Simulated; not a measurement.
**ThSi2: how the settings move a single-point run**

Question: which choices in the input matter for ThSi2?

Method: reference: DFT, PBEsol, all-electron LAPW, scalar-relativistic; levels and slopes on a fine mesh, independent-particle optical spectra.

### Step 1. Starting point

The structure is hexagonal, space group P6/mmm (No. 191). The conventional cell has a = 3.985 Å, b = 3.985 Å, c = 4.220 Å, α = 90.00°, β = 90.00°, γ = 120.00°. Th (site symmetry 6/mmm) has 12 Si at 3.12 Å as nearest neighbours. Around Si (site symmetry -6m2) lie 3 Si at 2.30 Å and 6 Th at 3.12 Å.

Coordinates:

```
CELL_PARAMETERS angstrom
3.98500 0.00000 0.00000
-1.99250 3.45111 0.00000
0.00000 0.00000 4.22000
ATOMIC_POSITIONS crystal
Th 0.00000 0.00000 0.00000
Si 0.33333 0.66667 0.50000
Si 0.66667 0.33333 0.50000
```

### Step 2. Reference

Input file input.yaml:

```yaml
crystal:
  lattice:
    - [3.98500000001, 0.0, 0.0]
    - [-1.9925, 3.45111123409, 0.0]
    - [0.0, 0.0, 4.22]
  atoms:
    - { symbol: Th, position: [0.0, 0.0, 0.0] }
    - { symbol: Si, position: [0.333333333333, 0.666666666667, 0.5] }
    - { symbol: Si, position: [0.666666666667, 0.333333333333, 0.5] }
kpoints:
  mp_grid: { grid: [10, 10, 8] }
scf:
  occupations: { method: fermi_dirac, width: 0.1 }
hamiltonian:
  xc: pbesol
  pseudopotentials: { kind: all_electron, lapw: { basis_error: 0.001 } }
output:
  forces: true
  stress: true
  eigenvalues: true
  eigenstates:
    nscf_kmesh: { grid: [14, 14, 10] }
    de_dk: true
    e_range: [-14, 14]
  optics:
    e_range: [0, 30]
    de: 0.2
    sigma: 0.15
    bands: { spectra_wanted_up_to: 30 }
    nscf_kmesh: { grid: [14, 14, 10] }
    drude_damping: 0.05
checkpoint:
  write: ck
  write_wavefunctions: false
```

On the command line:

```
$ dft run input.yaml --threads 2 --pin off --max-ram 6144MiB --backend cpu --events-out ev --progress --plain --runs-dir out
```

The main lines of its log:

```text
[...]
Basis set: ecut = 234.90113305106678 eV, 455 PW (Γ), exchange–correlation at level 2
[...]
k-points: 70 of 800
[...]
SCF iter   1: F=—  HF=-734883.343155 eV  |F-HF|=—  |Δ(HF+E_count)|=         —  Δρ=1.94e-2  dr2=3.82e-1  ethr=5.59e-4  ⟨swp⟩=2.3  Hψ=18210  notcnv=0
preconditioner: auto → Kerker (q_TF=auto, 2.801 Å⁻¹)  [metal: Δε(μ)=0.031 eV  Ē_g=11.040 eV  σ=0.100 eV  W_gap=0.08  n_scr=20 (ndim 8)  ℏωp=20.7 eV  f_vac=0.000  D(μ)=1.38/eV (n_scr^D=8)]
SCF iter   2: F=—  HF=-734883.299891 eV  |F-HF|=—  |Δ(HF+E_count)|=   4.33e-2  Δρ=1.49e-2  dr2=3.13e-1  ethr=5.59e-4  ⟨swp⟩=2.0  Hψ=8443  notcnv=0
[...]
SCF iter  12: F=—  HF=-734883.223236 eV  |F-HF|=—  |Δ(HF+E_count)|=  9.31e-10  Δρ=1.44e-7  dr2=2.51e-11  ethr=8.31e-12 (applied; sched 1.00e-12)  ⟨swp⟩=2.0  Hψ=8410  notcnv=0
SCF iter  13: F=-734883.223236 eV  HF=-734883.223236 eV  |F-HF|=2.33e-10  |Δ(HF+E_count)|=  9.31e-10  Δρ=4.77e-8  dr2=1.75e-12  ethr=8.31e-12 (applied; sched 1.00e-12)  ⟨swp⟩=2.0  Hψ=8410  notcnv=0
[...]
SCF converged after 13 iterations
Free energy (F): -734883.223236 eV
[...]
E sigma→0 (E₀):  -734883.198741 eV
[...]
Fermi energy:    17.837768 eV
[...]
  P = ⅓ Tr σ = 3.7305 GPa (37.305 kbar)
[...]
```

It took 68 s on 2 threads of Intel Xeon 6975P-C (Granite Rapids), shared host; peak memory 0.77 GiB.

### Step 3. Changing settings: hubbard.sites [{species: Th, l: f, u_eff: 8.0}], hubbard.double_counting amf

input.yaml: that of step 2 with these lines changed.

```diff
@@ -16,2 +16,3 @@
   pseudopotentials: { kind: all_electron, lapw: { basis_error: 0.001 } }
+  hubbard: { sites: [{ species: Th, l: f, u_eff: 8.0 }], double_counting: amf }
 output:
```

On the command line:

```
$ dft run input.yaml --threads 2 --pin off --max-ram 6144MiB --backend cpu --events-out ev --progress --plain --runs-dir out
```

What it wrote:

```text
Th: projections on atomic orbitals take those of the free atom 1s2 2s2 2p6 3s2 3p6 3d10 4s2 4p6 4d10 4f14 5s2 5p6 5d10 5f0 6s2 6p6 6d2 7s2, of charge +0.00 (hamiltonian.pseudopotentials.projection_atoms)
Si: projections on atomic orbitals take those of the free atom 1s2 2s2 2p6 3s2 3p2, of charge +0.00 (hamiltonian.pseudopotentials.projection_atoms)
LAPW: plane waves up to 7.852 Å⁻¹, error target 1.0e-3 eV per atom; small_component_spin mean_spin; Si in spheres of 1.150 Å, 12 of its electrons in bands, Dirac shells []; Th in spheres of 1.412 Å, 44 of its electrons in bands, Dirac shells [] (how accurate: hamiltonian.pseudopotentials.lapw.basis_error, Limitations)
Engine: dft
Pseudopotentials: kind: all_electron
Pseudopotential: Th, LAPW, valence charge 44, lapw/all_electron/scalar/gaussian/Th, Koelling and Harmon's equation, gaussian nucleus
Pseudopotential: Si, LAPW, valence charge 12, lapw/all_electron/scalar/gaussian/Si, Koelling and Harmon's equation, gaussian nucleus
Functional definition: PBEsol
  exchange = pbesol_x
  correlation = pbesol_c
Crystal: 3 atoms, lattice volume = 58.036 Å³
Basis set: ecut = 234.90113305106678 eV, 455 PW (Γ), exchange–correlation at level 2
Bands: 41, of which v1, the nominal top of the filled ones, is band 34 counted from 1 (33 counted from 0)
Symmetry: 24 space group operations
Space group: P6/mmm (ITA 191), of the structure as read, at distance tolerance 3.9e-5 Å
k-points: 70 of 800
Non-local potential: Th, projectors of the file, none
Non-local potential: Si, projectors of the file, none
Initial density: superposition of atomic densities (chi_scale 0.1, normalization cell, long waves kept (reshape's long-wave potential 0.00 eV rms))
Initial wavefunctions: plane waves of lowest kinetic energy (no species holds an atomic orbital)
Functional: x = pbesol(κ = 0.804, μ = 0.12345679012345678), c = pbesol(β = 0.046)
iter 1 solved again at ethr=5.59e-4 eV; its pass at ethr=1.00e-1 eV (dr2=3.80e-1 eV) is discarded
SCF iter   1: F=—  HF=-734883.343154 eV  |F-HF|=—  |Δ(HF+E_count)|=         —  Δρ=1.94e-2  dr2=3.82e-1  ethr=5.59e-4  ⟨swp⟩=2.3  Hψ=18210  notcnv=0
preconditioner: auto → Kerker (q_TF=auto, 2.801 Å⁻¹)  [metal: Δε(μ)=0.031 eV  Ē_g=11.040 eV  σ=0.100 eV  W_gap=0.08  n_scr=20 (ndim 8)  ℏωp=20.7 eV  f_vac=0.000  D(μ)=1.38/eV (n_scr^D=8)]
SCF iter   2: F=—  HF=-734883.316924 eV  |F-HF|=—  |Δ(HF+E_count)|=   2.62e-2  Δρ=1.48e-2  dr2=3.07e-1  ethr=5.59e-4  ⟨swp⟩=2.1  Hψ=8467  notcnv=0
iter 3 solved again at ethr=1.91e-5 eV; its pass at ethr=4.52e-4 eV (dr2=1.30e-2 eV) is discarded
SCF iter   3: F=—  HF=-734883.261013 eV  |F-HF|=—  |Δ(HF+E_count)|=   5.59e-2  Δρ=3.34e-3  dr2=1.29e-2  ethr=1.91e-5  ⟨swp⟩=2.0  Hψ=14224  notcnv=0
SCF iter   4: F=—  HF=-734883.252354 eV  |F-HF|=—  |Δ(HF+E_count)|=   8.66e-3  Δρ=1.49e-3  dr2=3.61e-3  ethr=1.90e-5  ⟨swp⟩=3.0  Hψ=8571  notcnv=0
SCF iter   5: F=—  HF=-734883.251937 eV  |F-HF|=—  |Δ(HF+E_count)|=         —  Δρ=4.28e-4  dr2=1.41e-4  ethr=5.31e-6  ⟨swp⟩=3.0  Hψ=8634  notcnv=0
the basis was enlarged: its passes take 138.6 KiB over the memory plan, 2 of 2 planned eigensolver slots
SCF iter   6: F=—  HF=-734883.251509 eV  |F-HF|=—  |Δ(HF+E_count)|=   4.28e-4  Δρ=2.21e-4  dr2=4.00e-5  ethr=2.08e-7  ⟨swp⟩=3.0  Hψ=8594  notcnv=0
SCF iter   7: F=—  HF=-734883.251503 eV  |F-HF|=—  |Δ(HF+E_count)|=   5.67e-6  Δρ=8.78e-5  dr2=1.02e-5  ethr=5.88e-8  ⟨swp⟩=2.0  Hψ=8408  notcnv=0
SCF iter   8: F=—  HF=-734883.251500 eV  |F-HF|=—  |Δ(HF+E_count)|=   2.99e-6  Δρ=1.46e-5  dr2=1.40e-7  ethr=1.50e-8  ⟨swp⟩=3.0  Hψ=8553  notcnv=0
SCF iter   9: F=—  HF=-734883.251500 eV  |F-HF|=—  |Δ(HF+E_count)|=  9.31e-10  Δρ=4.78e-6  dr2=1.93e-8  ethr=2.05e-10  ⟨swp⟩=2.5  Hψ=8462  notcnv=0
SCF iter  10: F=—  HF=-734883.251500 eV  |F-HF|=—  |Δ(HF+E_count)|=   6.98e-9  Δρ=1.82e-6  dr2=2.89e-9  ethr=2.84e-11  ⟨swp⟩=2.1  Hψ=8413  notcnv=0
SCF iter  11: F=—  HF=-734883.251500 eV  |F-HF|=—  |Δ(HF+E_count)|=  3.49e-10  Δρ=7.22e-7  dr2=5.12e-10  ethr=8.31e-12 (applied; sched 4.25e-12)  ⟨swp⟩=2.0  Hψ=8406  notcnv=0
SCF iter  12: F=—  HF=-734883.251500 eV  |F-HF|=—  |Δ(HF+E_count)|=  6.98e-10  Δρ=1.02e-7  dr2=1.08e-11  ethr=8.31e-12 (applied; sched 1.00e-12)  ⟨swp⟩=2.0  Hψ=8406  notcnv=0
SCF iter  13: F=-734883.251500 eV  HF=-734883.251500 eV  |F-HF|=4.66e-10  |Δ(HF+E_count)|=  1.16e-10  Δρ=4.02e-8  dr2=1.28e-12  ethr=8.31e-12 (applied; sched 1.00e-12)  ⟨swp⟩=2.0  Hψ=8406  notcnv=0
SCF 1 converged in 13 iterations: F = -734883.251500 eV  dr2 = 1.28e-12
NSCF: frozen V_eff on 144 k-points
the basis was enlarged: its passes take 15.7 MiB over the memory plan, 2 of 2 planned eigensolver slots
NSCF: frozen V_eff on 144 k-points
SCF converged after 13 iterations
Free energy (F): -734883.251500 eV
Harris-Foulkes:  -734883.251500 eV  (|F-HF|=4.66e-10)
Internal energy: -734883.204409 eV  (E = F + TS)
E sigma→0 (E₀):  -734883.227955 eV
Entropy (-TS):   -0.047091 eV (-15.697 meV/atom)
Fermi energy:    17.839423 eV
--- Per-component energies (eV) ---
  E_band       = -7631.470840
  E_kinetic    = 874379.542844
  E_xc         = -13370.876998
  E_hubbard    = -0.035200  (on-site DFT+U / exact-exchange correction)
  E_vhub       = -0.070401  (the Hubbard potential's part of the band-sum identity)
  E_electrostatic = -1595891.835056  (all electrons and nuclei)
  E_smearing   = -0.047091  (= −TS)
  E_closure    = 0.000000  (closes the sum)
  E_atoms      = -734861.857894  (free atoms, spherical and without spin; not in F)
  Σ components = -734883.251500   (vs F -734883.251500, Δ=0.00e0)
  Basis errors (estimates in eV, not in F): energy 5.5e-4 per atom: plane waves 5.1e-4 (2.9e-4 summed), levels above the bands 3.6e-16, relativity 2.5e-8, radial functions 3.6e-5, core shells 2.3e-9; eigenvalues (radial functions only) 2.6e-6; not estimated: angular momenta, meshes, grids; target (lapw.basis_error) 1.0e-3; muffin-tin radii Si 1.150 Å, Th 1.412 Å
DFT+U double counting: amf (around mean field; hamiltonian.hubbard.double_counting)
--- Forces (eV/Å), atoms counted from 1 ---
  atom   1  Th     0.00000000    -0.00000000     0.00000000
  atom   2  Si     0.00000000     0.00000000     0.00000000
  atom   3  Si    -0.00000000    -0.00000000     0.00000000
  max |Σ_I F_I| component: 2.89e-19 eV/Å
--- Stress (GPa, compression-positive) ---
        5.653971       0.000000       0.000000
        0.000000       5.653971      -0.000000
        0.000000      -0.000000      -0.327951
  P = ⅓ Tr σ = 3.6600 GPa (36.600 kbar)
--- Band table (eV; the first three rows and the last of 70) ---
  k-point 0: bands = ["-304.0849", "-304.0833", "-304.0636", "-304.0636", "-304.0623", "-304.0623", "-304.0613", "-257.2910", "-165.0474", "-165.0474", "-165.0355", "-115.9339", "-115.9258", "-72.2314", "-72.2314", "-72.2038", "-72.2038", "-72.1779", "-72.1728", "-65.7121", "-65.7108", "-65.7108", "-65.6967", "-65.6967", "-21.4440", "0.4142", "0.8386", "0.8386", "5.5434", "14.2779", "14.2779", "15.3741", "15.4793", "16.2988", "18.1927", "18.1927", "19.3273", "19.3273", "20.6674", "20.6674", "21.2588"]
  k-point 1: bands = ["-304.0849", "-304.0833", "-304.0636", "-304.0636", "-304.0623", "-304.0623", "-304.0613", "-257.2910", "-165.0474", "-165.0474", "-165.0355", "-115.9339", "-115.9258", "-72.2314", "-72.2314", "-72.2038", "-72.2038", "-72.1779", "-72.1728", "-65.7121", "-65.7108", "-65.7108", "-65.6967", "-65.6967", "-21.4422", "0.2810", "0.8462", "0.8462", "5.8143", "14.3412", "14.3412", "14.3587", "16.3292", "16.4094", "17.8378", "17.8378", "19.1500", "19.1500", "20.6955", "20.6955", "20.7832"]
  k-point 2: bands = ["-304.0849", "-304.0833", "-304.0636", "-304.0636", "-304.0623", "-304.0623", "-304.0613", "-257.2910", "-165.0474", "-165.0474", "-165.0355", "-115.9339", "-115.9258", "-72.2314", "-72.2314", "-72.2038", "-72.2038", "-72.1780", "-72.1728", "-65.7121", "-65.7108", "-65.7108", "-65.6967", "-65.6967", "-21.4377", "-0.0052", "0.8645", "0.8645", "6.4828", "13.1747", "14.5100", "14.5100", "16.7379", "17.1962", "17.1962", "17.2695", "18.6983", "18.6983", "19.8609", "20.7241", "20.7241"]
  k-point 69: bands = ["-304.0849", "-304.0833", "-304.0636", "-304.0636", "-304.0623", "-304.0623", "-304.0613", "-257.2910", "-165.0474", "-165.0474", "-165.0355", "-115.9305", "-115.9295", "-72.2339", "-72.2196", "-72.2156", "-72.2013", "-72.1757", "-72.1751", "-65.7120", "-65.7108", "-65.7107", "-65.6967", "-65.6967", "-21.3838", "0.1530", "0.1955", "0.3618", "8.1163", "8.8849", "13.5735", "15.4244", "15.5028", "18.9197", "18.9281", "19.2865", "19.9356", "20.1875", "20.2911", "20.6647", "21.2725"]
Occupation matrices written to <dir>
--- Fermi surface from the table of eigenstates, both spin states counted (twice the sheets' area in a run without spin) ---
  How far the three rows differ hints at the mesh's error and does not bound it.
  reading                E - E_F (eV)   area (Å⁻²)  resistivity times mean free path along x, y, z (Ω·m²), under one mean free path over the surface
  by tetrahedra                0.0124       22.969  1.1452e-15  1.1452e-15  1.9702e-15
  by the states' slopes       -0.0271       24.872  1.0986e-15  1.0986e-15  1.6123e-15
  on every second point        0.0337       17.336  1.5187e-15  1.5187e-15  2.6020e-15
```

It took 81 s on 2 threads of Intel Xeon 6975P-C (Granite Rapids), shared host; peak memory 0.93 GiB.

Changing the Hubbard U moves the energy by -9.4 meV/atom. The U term adds an energy of its own, so the shift says nothing about which run is better.

### Step 4. Comparison

| run | ending | energy change | pressure (GPa) | gap (eV) | force (eV/Å) | cycles | time |
| --- | --- | --- | --- | --- | --- | --- | --- |
| reference | converged | 0 | 3.7 | 0.00 | 0.00 | - | 68 s |
| 1: hubbard.sites [{species: Th, l: f, u_eff: 8.0}], hubbard.double_counting amf | converged | -9.4 meV/atom (U changed: no physical gain or loss) | 3.7 | 0.00 | 0.00 | 13 | 81 s |

Residual by cycle in the longest SCF loop of each run; runs are numbered as in the table. The quantity is the density residual dr2, in eV.

| cycle | reference | run 1 |
| --- | --- | --- |
| 1 | 0.382 | 0.382 |
| 2 | 0.313 | 0.307 |
| 3 | 0.00647 | 0.0129 |
| 4 | 8.2e-4 | 0.00361 |
| 5 | 1.8e-4 | 1.4e-4 |
| 6 | 4.7e-5 | 4.0e-5 |
| 8 | 1.7e-7 | 1.4e-7 |
| 9 | 2.3e-8 | 1.9e-8 |
| 10 | 5.4e-9 | 2.9e-9 |
| 11 | 5.8e-10 | 5.1e-10 |
| 12 | 2.5e-11 | 1.1e-11 |
| 13 | 1.8e-12 | 1.3e-12 |

**Reading.** Changing the Hubbard U moves the energy by -9.4 meV/atom. The U term adds an energy of its own, so the shift says nothing about which run is better. A changed U is a change of model: its shifts are not errors of convergence.
